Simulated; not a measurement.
# GaH₄+ (singlet): one geometry, many settings at distance H3–H5 = 1.446 Å

What do other methods and options give for GaH₄+ (singlet) at this geometry, and how long do they take?

Method: the settings change from run to run; program: unnamed code, Gaussian basis.

45 further runs of the same task are left out: 24 for a known fault of the program, 16 that didn't finish, 5 set aside as unsound or not needed.

**1. The system**

The geometry derives from a PBE0/def2-TZVP stationary point (not a proven minimum). One bond is set to the value named and the two fragments are kept rigid. No spin-orbit coupling is included. The filled d shell of Ga may be among the frozen orbitals whatever the setting's name suggests; the logs give the count.

5 atoms, charge 1, spin multiplicity 1.

Atoms are counted from 1 here; the program's logs count them from 0.

Bond lengths: Ga1–H2 1.527 Å, Ga1–H4 1.527 Å. Angles: H2–Ga1–H4 169.3°.

**2. BCCD(T) on UHF/cc-pVDZ**

Input file in.yaml:

```yaml
crystal:
  periodic: [false, false, false]
  atoms:
    - {symbol: Ga, position_ang: [0.000000, 0.009306, -0.055194]}
    - {symbol: H, position_ang: [0.000000, 1.529979, -0.197915]}
    - {symbol: H, position_ang: [0.000000, 0.391828, 2.106890]}
    - {symbol: H, position_ang: [0.000000, -1.511367, -0.197915]}
    - {symbol: H, position_ang: [0.000000, -1.054172, 2.106890]}
basis:
  gaussian: {orbitals: cc-pVDZ}
total_charge: 1
magnetization: {spin_polarized: true, initial_magnetization: 0}
correlation: {method: bccd_t, electrons: outside_noble_gas}
scf: {omitted_lower_state_checks: [cluster_reference]}
```

Run with:

```console
> dft run in.yaml --threads 1 --pin off --events-out ev --progress --plain --max-ram 2393MiB
```

Output (excerpt; [...] marks lines left out):

```text
Functional definition: HF
  name "HF"
  cite "Fock, Z. Phys. 61, 126 (1930) doi:10.1007/BF01340294"
  parent pbe
[...]
497 factors; integrals over basis functions are off by at most 1.4e-3 eV
[...]
mean field -52385.14207100 eV, -1925.1184631846 hartree, gradient 2.0e-6 eV, S^2 0.354743; 2 other end points of the search recorded, 0 dependent functions left out
14 core orbitals not correlated: weight in the atoms' cores, before any rotation towards them, 0.997 or more for the frozen orbitals, at most 0.001 for the correlated occupied ones
reference -52385.14207100 eV, -1925.1184631846 hartree; 3, 3 occupied and 30, 30 virtual orbitals, 497 factors
second order -1.90901217 eV of doubles, -0.00000000 eV of singles
cycle   1  -2.41931001 eV  change   -5.1e-1 eV  update   7.5e-2
[...]
cycle  15  -3.12954533 eV  change   -4.3e-7 eV  update   1.1e-6
perturbative correction -0.03838631 eV, -0.0014106707 hartree
Total energy: -52388.31000264 eV, -1925.2348825250 hartree
Checks for a lower state left out: cluster_reference
```

Run time: 2 s. Hardware: 1 thread of Arm Neoverse V1, shared host.

From the report: ⟨S²⟩ of the determinant 0.355 (pure singlet: 0.00); correlation -3.1679 eV; largest double amplitude 0.16.

**3. CCSDT(Q)/B on RHF/cc-pVDZ**

Changes to in.yaml since step 2:

```diff
@@ -11,4 +11,4 @@
 total_charge: 1
-magnetization: {spin_polarized: true, initial_magnetization: 0}
-correlation: {method: bccd_t, electrons: outside_noble_gas}
-scf: {omitted_lower_state_checks: [cluster_reference]}
+magnetization: {spin_polarized: false}
+correlation: {method: ccsdt_q_b, electrons: outside_noble_gas}
+scf: {lower_state_search: off}
```

Same command.

Output (excerpt; [...] marks lines left out):

```text
Functional definition: HF
  name "HF"
  cite "Fock, Z. Phys. 61, 126 (1930) doi:10.1007/BF01340294"
  parent pbe
[...]
929 factors; integrals over basis functions are off by at most 2.2e-7 eV
[...]
mean field -52384.99709145 eV, -1925.1131352844 hartree, gradient 6.8e-7 eV, S^2 0.000000; 0 other end points of the search recorded, 0 dependent functions left out
14 core orbitals not correlated: weight in the atoms' cores, before any rotation towards them, 0.997 or more for the frozen orbitals, at most 0.001 for the correlated occupied ones
reference -52384.99709145 eV, -1925.1131352844 hartree; 3, 3 occupied and 30, 30 virtual orbitals, 929 factors
second order -2.36502515 eV of doubles, -0.00000000 eV of singles
cycle   1  -2.92411582 eV  change   -5.6e-1 eV  update   7.5e-2
[...]
cycle  14  -3.32464234 eV  change   -2.2e-7 eV  update   1.8e-7
perturbative correction -0.00136967 eV, -0.0000503343 hartree
Total energy: -52388.32310345 eV, -1925.2353639711 hartree
Checks for a lower state left out: stability, starts, cluster_reference, orbital_swaps, neighbouring_geometries, increment
```

Run time: 3 s. Hardware: 1 thread of Arm Neoverse V1, shared host.

From the report: correlation -3.3260 eV; T1 0.017; largest double amplitude 0.15.

**4. CCSD on RHF/6-31G***

Changes to in.yaml since step 3:

```diff
@@ -9,6 +9,7 @@
 basis:
-  gaussian: {orbitals: cc-pVDZ}
+  gaussian: {orbitals: "6-31G*"}
 total_charge: 1
 magnetization: {spin_polarized: false}
-correlation: {method: ccsdt_q_b, electrons: outside_noble_gas}
-scf: {lower_state_search: off}
+hamiltonian: {pseudopotentials: {relativity: none}}
+correlation: {method: ccsd, electrons: outside_noble_gas}
+output: {forces: true}
```

The command is unchanged.

Output (excerpt; [...] marks lines left out):

```text
Functional definition: HF
  name "HF"
  cite "Fock, Z. Phys. 61, 126 (1930) doi:10.1007/BF01340294"
  parent pbe
[...]
439 factors; integrals over basis functions are off by at most 5.4e-4 eV
[...]
mean field -52377.95004252 eV, -1924.8541610131 hartree, gradient 1.3e-6 eV, S^2 0.000000; 0 other end points of the search recorded, 0 dependent functions left out; unrestricted orbitals would lower it
14 core orbitals not correlated: weight in the atoms' cores, before any rotation towards them, 0.997 or more for the frozen orbitals, at most 0.001 for the correlated occupied ones
reference -52377.95004252 eV, -1924.8541610131 hartree; 3, 3 occupied and 26, 26 virtual orbitals, 439 factors
second order -1.87699012 eV of doubles, -0.00000000 eV of singles
cycle   1  -2.40353980 eV  change   -5.3e-1 eV  update   7.7e-2
[...]
cycle  10  -2.77294118 eV  change    1.4e-6 eV  update   2.7e-6
[...]
Total energy: -52380.72298370 eV, -1924.9560647217 hartree
Atom 0 at     0.000000     0.009306    -0.055194 Å, force     0.000000    -0.281871     0.302640 eV/Å
Atom 1 at     0.000000     1.529979    -0.197915 Å, force    -0.000000     0.486426    -0.035888 eV/Å
Atom 2 at     0.000000     0.391828     2.106890 Å, force     0.000000    -3.151088     0.102036 eV/Å
Atom 3 at     0.000000    -1.511367    -0.197915 Å, force    -0.000000    -0.453728    -0.344299 eV/Å
Atom 4 at     0.000000    -1.054172     2.106890 Å, force    -0.000000     3.400262    -0.024490 eV/Å
Dipole moment:    -0.000000    -0.055024     0.287883 e Å
```

Run time: 1.1 s. Hardware: 1 thread of Arm Neoverse V1, shared host.

From the report: correlation -2.7729 eV; T1 0.017; largest double amplitude 0.17.

**5. NEVPT4(SD)(2,7)/6-31G***

Changes to in.yaml since step 4:

```diff
@@ -11,5 +11,3 @@
 total_charge: 1
-magnetization: {spin_polarized: false}
-hamiltonian: {pseudopotentials: {relativity: none}}
-correlation: {method: ccsd, electrons: outside_noble_gas}
-output: {forces: true}
+correlation: {method: fic_nevpt4_sd, electrons: outside_noble_gas, active_space: {window: {electrons: 2, orbitals: 7}}}
+accuracy: high
```

Same command.

Output:

```text
Functional definition: HF
  name "HF"
  cite "Fock, Z. Phys. 61, 126 (1930) doi:10.1007/BF01340294"
  parent pbe
  exchange = exact_x
  correlation = 0
803 factors; integrals over basis functions are off by at most 4.2e-9 eV
mean field evaluation 1: about -52377.5918 eV, gradient 7.4e0 eV
mean field evaluation 2: about -52377.6164 eV, gradient 7.4e0 eV
mean field evaluation 4: about -52377.9495 eV, gradient 5.4e-1 eV
mean field evaluation 8: about -52377.9501 eV, gradient 6.9e-4 eV
mean field -52377.95014129 eV, -1924.8541646428 hartree, gradient 2.7e-8 eV, S^2 0.000000; 0 other end points of the search recorded, 0 dependent functions left out; unrestricted orbitals would lower it
reference -52377.95014129 eV, -1924.8541646428 hartree; 17, 17 occupied and 26, 26 virtual orbitals, 803 factors
state -52379.21113402 eV, -1924.9005052707 hartree
state -52379.21113402 eV, -1924.9005052707 hartree; corrected -52380.68762628 eV, -1924.9547653606 hartree
WARN: 2 active orbitals are nearly empty or full. The corrections depend on them more than the energy does, and are more stable in an active space without them
Total energy: -52380.68762628 eV, -1924.9547653606 hartree
```

It took 14 s on 1 thread of Arm Neoverse V1, shared host.

From the report: 37 determinants; active occupations 1.87, 0.13, 0.00, 0.00, 0.00, 0.00, 0.00. The report marks this result as in doubt.

**6. CCSD(T) on UHF/cc-pVDZ**

Changes to in.yaml since step 5:

```diff
@@ -9,5 +9,5 @@
 basis:
-  gaussian: {orbitals: "6-31G*"}
+  gaussian: {orbitals: cc-pVDZ, point_charges: [{charge: 1.00, position_ang: [4.397, -0.957, 0.599]}]}
 total_charge: 1
-correlation: {method: fic_nevpt4_sd, electrons: outside_noble_gas, active_space: {window: {electrons: 2, orbitals: 7}}}
-accuracy: high
+magnetization: {spin_polarized: true, initial_magnetization: 0}
+correlation: {method: ccsd_t, electrons: all}
```

Launched as before.

Output (excerpt; [...] marks lines left out):

```text
Functional definition: HF
  name "HF"
  cite "Fock, Z. Phys. 61, 126 (1930) doi:10.1007/BF01340294"
  parent pbe
[...]
497 factors; integrals over basis functions are off by at most 1.4e-3 eV
[...]
mean field -52382.00643475 eV, -1925.0032306778 hartree, gradient 1.1e-6 eV, S^2 0.347277; 3 other end points of the search recorded, 0 dependent functions left out
determinant -52382.00643475 eV, -1925.0032306778 hartree, with singles and doubles -52385.85730726 eV, -1925.1447476323 hartree
determinant -52381.86856179 eV, -1924.9981639400 hartree, with singles and doubles -52385.88301638 eV, -1925.1456924249 hartree
determinant -52382.00643475 eV, -1925.0032306778 hartree, with singles and doubles -52385.87699104 eV, -1925.1454709979 hartree
determinant -52381.86856179 eV, -1924.9981639400 hartree, with singles and doubles -52385.88289549 eV, -1925.1456879826 hartree
reference -52381.86856179 eV, -1924.9981639400 hartree; 17, 17 occupied and 30, 30 virtual orbitals, 497 factors
second order -3.11053510 eV of doubles, -0.00000000 eV of singles
cycle   1  -4.01434159 eV  change   -7.9e-6 eV  update   2.2e-6
perturbative correction -0.09204065 eV, -0.0033824316 hartree
Total energy: -52385.97494403 eV, -1925.1490707039 hartree
```

It took 21 s on 1 thread of Arm Neoverse V1, shared host.

From the report: ⟨S²⟩ of the determinant 0.000 (pure singlet: 0.00); correlation -4.1064 eV; T1 0.008; largest double amplitude 0.15.

**7. CCSDT(Q)/B on UHF/def2-SVP**

Changes to in.yaml since step 6:

```diff
@@ -9,5 +9,7 @@
 basis:
-  gaussian: {orbitals: cc-pVDZ, point_charges: [{charge: 1.00, position_ang: [4.397, -0.957, 0.599]}]}
+  gaussian: {orbitals: def2-SVP}
 total_charge: 1
 magnetization: {spin_polarized: true, initial_magnetization: 0}
-correlation: {method: ccsd_t, electrons: all}
+correlation: {method: ccsdt_q_b, electrons: outside_noble_gas}
+scf: {lower_state_search: off}
+output: {forces: true}
```

Launched as before.

Output (excerpt; [...] marks lines left out):

```text
Functional definition: HF
  name "HF"
  cite "Fock, Z. Phys. 61, 126 (1930) doi:10.1007/BF01340294"
  parent pbe
[...]
894 factors; integrals over basis functions are off by at most 2.2e-7 eV
[...]
mean field -52379.25575044 eV, -1924.9021448938 hartree, gradient 2.2e-6 eV, S^2 0.358442; 1 other end points of the search recorded, 0 dependent functions left out
14 core orbitals not correlated: weight in the atoms' cores, before any rotation towards them, 0.997 or more for the frozen orbitals, at most 0.001 for the correlated occupied ones
reference -52379.25575044 eV, -1924.9021448938 hartree; 3, 3 occupied and 35, 35 virtual orbitals, 894 factors
second order -1.91054175 eV of doubles, -0.00000000 eV of singles
cycle   1  -2.37145348 eV  change   -4.6e-1 eV  update   7.5e-2
[...]
cycle  16  -3.16643718 eV  change   -5.7e-7 eV  update   5.0e-7
perturbative correction -0.00159646 eV, -0.0000586687 hartree
[...]
Total energy: -52382.42378408 eV, -1925.0185679827 hartree
Atom 0 at     0.000000     0.009306    -0.055194 Å, force    -0.000000    -0.275951     0.436243 eV/Å
Atom 1 at     0.000000     1.529979    -0.197915 Å, force     0.000000     0.262631    -0.034405 eV/Å
Atom 2 at     0.000000     0.391828     2.106890 Å, force    -0.000000    -3.576903    -0.001295 eV/Å
Atom 3 at     0.000000    -1.511367    -0.197915 Å, force    -0.000000    -0.227762    -0.313019 eV/Å
Atom 4 at     0.000000    -1.054172     2.106890 Å, force     0.000000     3.817985    -0.087523 eV/Å
Dipole moment:     0.000000    -0.062299     0.296665 e Å
Checks for a lower state left out: starts, cluster_reference, orbital_swaps, neighbouring_geometries, increment
```

Wall time 64 s (1 thread of Arm Neoverse V1, shared host); peak memory 0.91 GiB.

From the report: ⟨S²⟩ of the determinant 0.358 (pure singlet: 0.00); correlation -3.1680 eV; T1 0.100; largest double amplitude 0.11.

**8. The runs in one table**

Where basis and cores are those of an earlier FCI/cc-pVDZ run (-52388.3236 eV), and the state is the same kind, the miss against it is given. † marks a result that the program doubts.

```
                                         level         correlated  functions  energy (eV)  from FCI (meV)   time
                        BCCD(T) on UHF/cc-pVDZ  outside noble gas         47  -52388.3100            13.6    2 s
                     CCSDT(Q)/B on RHF/cc-pVDZ  outside noble gas         47  -52388.3231             0.5    3 s
                            CCSD on RHF/6-31G*  outside noble gas         43  -52380.7230                  1.1 s
                      NEVPT4(SD)(2,7)/6-31G* †  outside noble gas         43  -52380.6876                   14 s
CCSD(T) on UHF/cc-pVDZ (beside a point charge)                all         47  -52385.9749                   21 s
                    CCSDT(Q)/B on UHF/def2-SVP  outside noble gas         52  -52382.4238                   64 s
```

**9. Results**

| quantity | value |
| --- | --- |
| runs | 6 |
| quickest | CCSD on RHF/6-31G*, 1.1 s |
| slowest | CCSDT(Q)/B on UHF/def2-SVP, 64 s |

Total energies in different bases, with other cores or another treatment of relativity can't be set against each other. CCSDT(Q)/B on UHF/def2-SVP took 61 times as long as CCSD on RHF/6-31G*; the jobs differ in more than the method. Among the correlated runs with a miss given, it spans +1 to +14 meV.
